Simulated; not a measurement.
# AlAg: single points about a listed cell

A set of self-consistent runs on AlAg under further strains and shifts, distortions that keep the symmetry, other functionals, to map its energy surface near the listed cell.

Method: DFT PBE, scalar-relativistic, plane waves, PAW.

2 further runs of the same task are left out: 1 that didn't finish, 1 set aside as unsound or not needed.

### Step 1. The system as given

The structure is trigonal, space group R-3m (No. 166). Conventional cell: a = 2.975 Å, b = 2.975 Å, c = 26.884 Å, α = 90.00°, β = 90.00°, γ = 120.00°. Al (site symmetry 3m) has 3 Ag at 2.76 Å and 9 Al at 2.80 to 2.98 Å as nearest neighbours. Ag (site symmetry 3m) is surrounded by 3 Al at 2.76 Å and 9 Ag at 2.96 to 2.98 Å.

Structure file:

```
CELL_PARAMETERS angstrom
1.48772 0.85894 8.96131
-1.48772 0.85894 8.96131
0.00000 -1.71787 8.96131
ATOMIC_POSITIONS crystal
Al 0.37457 0.37457 0.37457
Al 0.62543 0.62543 0.62543
Ag 0.87820 0.87820 0.87820
Ag 0.12180 0.12180 0.12180
```

The structure comes from the Crystallography Open Database.

### Step 2. A change within a subgroup

What differs from the listed cell: strain xx, yy, zz, yz, xz, xy = +3.6, +7.8, +0.0, +2.9, +0.0, +0.0 %; atoms moved by 0.25 Å root mean square, at most 0.34 Å.

input.yaml

```yaml
crystal:
  lattice:
    - [1.5411321471, 1.1892679902, 8.984680879]
    - [-1.5411321471, 1.1892679902, 8.984680879]
    - [0.0, -1.5881484383, 8.9089226167]
  atoms:
    - { symbol: Al, position: [0.3587707906, 0.3587707906, 0.372877276] }
    - { symbol: Al, position: [0.6277188614, 0.6277188614, 0.6307783125] }
    - { symbol: Ag, position: [0.8388786161, 0.8388786161, 0.9523056079] }
    - { symbol: Ag, position: [0.1746317319, 0.1746317319, 0.0440388035] }
basis:
  ecutwfc: 420
kpoints:
  mp_grid: { grid: [14, 14, 14] }
hamiltonian:
  xc: pbe
scf:
  occupations: { method: gaussian, width: 0.1 }
output:
  forces: true
  stress: true
  eigenvalues: true
```

Output, cut to the lines that bear on the results:

```text
Warning: RAYON_NUM_THREADS=1 ignored (pool sized by the plan → 1); use --threads N
[...]
Pseudopotentials: kind: paw
Pseudopotential: Al, paw, valence charge 3, recommended cutoff 420 eV (normal), Al.paw
Pseudopotential: Ag, paw, valence charge 19, recommended cutoff 420 eV (normal), Ag.paw
Functional definition: PBE
[...]
Crystal: 4 atoms, lattice volume = 76.638 Å³
Basis set: ecut = 420 eV, 1493 PW (Γ), FFT grids on a1−a2, a1−a3, a3, exchange–correlation on 48×48×128 points (8 copies of the dense FFT grid, shifted against one another)
Bands: 27, of which v1, the nominal top of the filled ones, is band 22 counted from 1 (21 counted from 0)
Symmetry: 2 space group operations
Space group: Cm (ITA 8), of the structure as read, at distance tolerance 4.2e-5 Å
k-points: 744 of 2744 (time reversal used)
[...]
SCF iter   1: F=—  HF=-16255.342438 eV  |F-HF|=—  |Δ(HF+E_count)|=         —  Δρ=1.87e-3  dr2=1.29e-2  ethr=1.77e-3  ⟨swp⟩=5.7  Hψ=81213  notcnv=0
[...]
the mixing steps aren't corrected for partly filled atomic shells, since the memory limit or a GPU had no room for it. The iterations and, of several solutions, the one reached can differ
[...]
SCF iter   7: F=-16255.342217 eV  HF=-16255.342217 eV  |F-HF|=6.57e-8  |Δ(HF+E_count)|=   1.07e-7  Δρ=5.85e-6  dr2=8.63e-8  ethr=2.27e-10  ⟨swp⟩=5.4  Hψ=79418  notcnv=0
the search or the solves at the SCF's close seem to have found levels that the self-consistency loop had missed (the run counts 1). By its estimate they hold under 1e-12 electrons; where the run keeps them, the occupations were computed again with them
[...]
SCF converged after 7 iterations
Free energy (F): -16255.342217 eV
[...]
E sigma→0 (E₀):  -16255.338832 eV
Entropy (-TS):   -0.006770 eV (-1.692 meV/atom)
Fermi energy:    10.705941 eV
[...]
--- Forces (eV/Å), atoms counted from 1 ---
  atom   1  Al     0.00000000    -0.13569670     2.08094694
  atom   2  Al     0.00000000     0.01269391    -1.78122046
  atom   3  Ag     0.00000000     0.43917641     1.17796699
  atom   4  Ag     0.00000000    -0.31618733    -1.47761758
[...]
--- Stress (GPa, compression-positive) ---
       -2.471132       0.000000      -0.000000
        0.000000      -6.603119      -0.419889
       -0.000000      -0.419889       3.601962
  P = ⅓ Tr σ = -1.8241 GPa (-18.241 kbar)
--- Band table (eV; the first three rows and the last of 744) ---
  k-point 0: bands = ["-81.4398", "-81.1191", "-44.9770", "-44.8702", "-44.8613", "-44.6207", "-44.5599", "-44.5568", "0.8360", "4.1118", "4.6144", "4.9655", "5.7362", "5.9002", "6.0038", "6.1177", "6.4242", "6.7593", "6.8747", "7.1072", "7.5620", "9.5870", "11.5109", "17.5998", [...]
[...]
```

Run time: 2.6 min. Hardware: 1 thread of an Arm CPU, shared host; peak memory 1.2 GiB.

Sizes of the forces (eV/Å): Al1 2.09, Al2 1.78, Ag3 1.26, Ag4 1.51.

### Step 3. Functional and cell changed: r2SCAN

What differs from the listed cell: strain xx, yy, zz, yz, xz, xy = -2.0, -2.0, -2.0, +0.0, +0.0, +0.0 %.

input.yaml

```yaml
crystal:
  lattice:
    - [1.4575816293, 0.8415351461, 8.7797538594]
    - [-1.4575816293, 0.8415351461, 8.7797538594]
    - [0.0, -1.6830702922, 8.7797538594]
  atoms:
    - { symbol: Al, position: [0.37457, 0.37457, 0.37457] }
    - { symbol: Al, position: [0.62543, 0.62543, 0.62543] }
    - { symbol: Ag, position: [0.8782, 0.8782, 0.8782] }
    - { symbol: Ag, position: [0.1218, 0.1218, 0.1218] }
basis:
  ecutwfc: 500
kpoints:
  mp_grid: { grid: [18, 18, 18] }
hamiltonian:
  xc: r2scan
scf:
  occupations: { method: gaussian, width: 0.1 }
output:
  forces: true
  stress: true
  eigenvalues: true
```

Output, cut to the lines that bear on the results:

```text
Warning: RAYON_NUM_THREADS=1 ignored (pool sized by the plan → 1); use --threads N
[...]
Pseudopotentials: kind: paw
Pseudopotential: Al, paw, valence charge 3, recommended cutoff 500 eV (meta_gga), Al.paw
Pseudopotential: Ag, paw, valence charge 19, recommended cutoff 500 eV (meta_gga), Ag.paw
Functional definition: r2SCAN
[...]
Crystal: 4 atoms, lattice volume = 64.616 Å³
Basis set: ecut = 500 eV, 1647 PW (Γ), FFT grids on a1−a3, a2−a3, a3, exchange–correlation on 96×96×288 points (64 copies of the dense FFT grid, shifted against one another)
Bands: 27, of which v1, the nominal top of the filled ones, is band 22 counted from 1 (21 counted from 0)
Symmetry: 12 space group operations
Space group: R-3m (ITA 166), of the structure as read, at distance tolerance 4.0e-5 Å
k-points: 580 of 5832
[...]
SCF iter   1: F=—  HF=-16288.782831 eV  |F-HF|=—  |Δ(HF+E_count)|=         —  Δρ=8.11e-3  dr2=1.18e-1  dr2_τ=1.11e-2  ethr=1.77e-3  ⟨swp⟩=5.8  Hψ=63795  notcnv=0
[...]
SCF iter   7: F=-16288.788597 eV  HF=-16288.788597 eV  |F-HF|=7.82e-9  |Δ(HF+E_count)|=   2.22e-7  Δρ=6.77e-6  dr2=8.13e-8  dr2_τ=1.01e-9  ethr=2.27e-10  ⟨swp⟩=7.6  Hψ=69137  notcnv=0
[...]
SCF converged after 7 iterations
Free energy (F): -16288.788597 eV
[...]
E sigma→0 (E₀):  -16288.785193 eV
Entropy (-TS):   -0.006807 eV (-1.702 meV/atom)
Fermi energy:    13.535197 eV
[...]
--- Forces (eV/Å), atoms counted from 1 ---
  atom   1  Al     0.00000000    -0.00000000     0.02776660
  atom   2  Al     0.00000000     0.00000000    -0.02776660
  atom   3  Ag     0.00000000    -0.00000000    -0.09766532
  atom   4  Ag     0.00000000     0.00000000     0.09766532
[...]
--- Stress (GPa, compression-positive) ---
        1.933716       0.000000       0.000000
        0.000000       1.933716       0.000000
        0.000000       0.000000       4.107760
  P = ⅓ Tr σ = 2.6584 GPa (26.584 kbar)
--- Band table (eV; the first three rows and the last of 580) ---
[... band rows left out ...]
[...]
```

It took 1.8 min on 1 thread of an Arm CPU, shared host; peak memory 1.2 GiB.

### Step 4. Another functional, on a distorted cell: LDA

The change: strain xx, yy, zz, yz, xz, xy = +2.3, +2.3, -6.7, +0.0, +0.0, +0.0 %; atoms moved by 0.06 Å root mean square, at most 0.06 Å.

input.yaml

```yaml
crystal:
  lattice:
    - [1.5217471178, 0.8785811082, 8.3597372597]
    - [-1.5217471178, 0.8785811082, 8.3597372597]
    - [0.0, -1.7571622163, 8.3597372597]
  atoms:
    - { symbol: Al, position: [0.3722641837, 0.3722641837, 0.3722641837] }
    - { symbol: Al, position: [0.6277358163, 0.6277358163, 0.6277358163] }
    - { symbol: Ag, position: [0.8803552776, 0.8803552776, 0.8803552776] }
    - { symbol: Ag, position: [0.1196447224, 0.1196447224, 0.1196447224] }
basis:
  ecutwfc: 420
kpoints:
  mp_grid: { grid: [18, 18, 18] }
hamiltonian:
  xc: lda
scf:
  occupations: { method: gaussian, width: 0.1 }
output:
  forces: true
  stress: true
  eigenvalues: true
```

Output, cut to the lines that bear on the results:

```text
Warning: RAYON_NUM_THREADS=1 ignored (pool sized by the plan → 1); use --threads N
[...]
Pseudopotentials: kind: paw
Pseudopotential: Al, paw, valence charge 3, recommended cutoff 420 eV (normal), Al.paw
Pseudopotential: Ag, paw, valence charge 19, recommended cutoff 420 eV (normal), Ag.paw
Functional definition: SPW92
[...]
Crystal: 4 atoms, lattice volume = 67.061 Å³
Basis set: ecut = 420 eV, 1293 PW (Γ), FFT grids on a1−a3, a2−a3, a3
Bands: 27, of which v1, the nominal top of the filled ones, is band 22 counted from 1 (21 counted from 0)
Symmetry: 12 space group operations
Space group: R-3m (ITA 166), of the structure as read, at distance tolerance 4.1e-5 Å
k-points: 580 of 5832
[...]
SCF iter   1: F=—  HF=-15942.096794 eV  |F-HF|=—  |Δ(HF+E_count)|=         —  Δρ=1.01e-2  dr2=7.95e-2  ethr=1.77e-3  ⟨swp⟩=5.8  Hψ=63344  notcnv=0
[...]
SCF iter   7: F=-15942.076616 eV  HF=-15942.076616 eV  |F-HF|=1.34e-8  |Δ(HF+E_count)|=   1.34e-7  Δρ=4.99e-6  dr2=2.39e-8  ethr=2.27e-10  ⟨swp⟩=5.7  Hψ=63710  notcnv=0
[...]
SCF converged after 7 iterations
Free energy (F): -15942.076616 eV
[...]
E sigma→0 (E₀):  -15942.073669 eV
Entropy (-TS):   -0.005896 eV (-1.474 meV/atom)
Fermi energy:    12.490808 eV
[...]
--- Forces (eV/Å), atoms counted from 1 ---
  atom   1  Al     0.00000000     0.00000000     0.98456502
  atom   2  Al    -0.00000000    -0.00000000    -0.98456502
  atom   3  Ag     0.00000000    -0.00000000    -0.31957069
  atom   4  Ag    -0.00000000     0.00000000     0.31957069
[...]
--- Stress (GPa, compression-positive) ---
       -6.502273       0.000000       0.000000
        0.000000      -6.502273       0.000000
        0.000000       0.000000       1.415284
  P = ⅓ Tr σ = -3.8631 GPa (-38.631 kbar)
--- Band table (eV; the first three rows and the last of 580) ---
[... band rows left out ...]
[...]
```

It took 50 s on 1 thread of an Arm CPU, shared host; peak memory 0.88 GiB.

### Step 5. A distortion of lower symmetry

What differs from the listed cell: strain xx, yy, zz, yz, xz, xy = +0.4, -6.2, -5.1, +2.5, +0.0, +0.0 %; atoms moved by 0.06 Å root mean square, at most 0.06 Å.

input.yaml

```yaml
crystal:
  lattice:
    - [1.4931084521, 1.0282980754, 8.5294001193]
    - [-1.4931084521, 1.0282980754, 8.5294001193]
    - [0.0, -1.3882616508, 8.4653405819]
  atoms:
    - { symbol: Al, position: [0.3782659266, 0.3782659266, 0.3617704061] }
    - { symbol: Al, position: [0.6217340734, 0.6217340734, 0.6382295939] }
    - { symbol: Ag, position: [0.8751247188, 0.8751247188, 0.8772620359] }
    - { symbol: Ag, position: [0.1248752812, 0.1248752812, 0.1227379641] }
basis:
  ecutwfc: 420
kpoints:
  mp_grid: { grid: [18, 18, 18] }
hamiltonian:
  xc: pbe
scf:
  occupations: { method: gaussian, width: 0.1 }
output:
  forces: true
  stress: true
  eigenvalues: true
```

Output, cut to the lines that bear on the results:

```text
Warning: RAYON_NUM_THREADS=1 ignored (pool sized by the plan → 1); use --threads N
[...]
Pseudopotentials: kind: paw
Pseudopotential: Al, paw, valence charge 3, recommended cutoff 420 eV (normal), Al.paw
Pseudopotential: Ag, paw, valence charge 19, recommended cutoff 420 eV (normal), Ag.paw
Functional definition: PBE
[...]
Crystal: 4 atoms, lattice volume = 61.355 Å³
Basis set: ecut = 420 eV, 1197 PW (Γ), FFT grids on a1−a3, a2−a3, a3, exchange–correlation on 40×40×120 points (8 copies of the dense FFT grid, shifted against one another)
Bands: 27, of which v1, the nominal top of the filled ones, is band 22 counted from 1 (21 counted from 0)
Symmetry: 4 space group operations
Space group: C2/m (ITA 12), of the structure as read, at distance tolerance 3.9e-5 Å
k-points: 1550 of 5832
[...]
the search or the solves at the SCF's close seem to have found levels that the self-consistency loop had missed (the run counts 2). By its estimate they hold under 1e-12 electrons; where the run keeps them, the occupations were computed again with them
[...]
SCF converged after 7 iterations
Free energy (F): -16255.835481 eV
[...]
E sigma→0 (E₀):  -16255.832253 eV
Entropy (-TS):   -0.006457 eV (-1.614 meV/atom)
Fermi energy:    14.462598 eV
[...]
--- Forces (eV/Å), atoms counted from 1 ---
  atom   1  Al     0.00000000    -0.25545140     1.04884406
  atom   2  Al     0.00000000     0.25545140    -1.04884406
  atom   3  Ag     0.00000000    -0.20363474     1.11581011
  atom   4  Ag     0.00000000     0.20363474    -1.11581011
[...]
--- Stress (GPa, compression-positive) ---
        8.197539       0.000000       0.000000
        0.000000      15.351789      -4.843066
        0.000000      -4.843066      19.493468
  P = ⅓ Tr σ = 14.3476 GPa (143.476 kbar)
--- Band table (eV; the first three rows and the last of 1550) ---
[... band rows left out ...]
[...]
```

It took 3.1 min on 1 thread of an Arm CPU, shared host; peak memory 1.2 GiB.

(Part 1 of 2 ends here.)
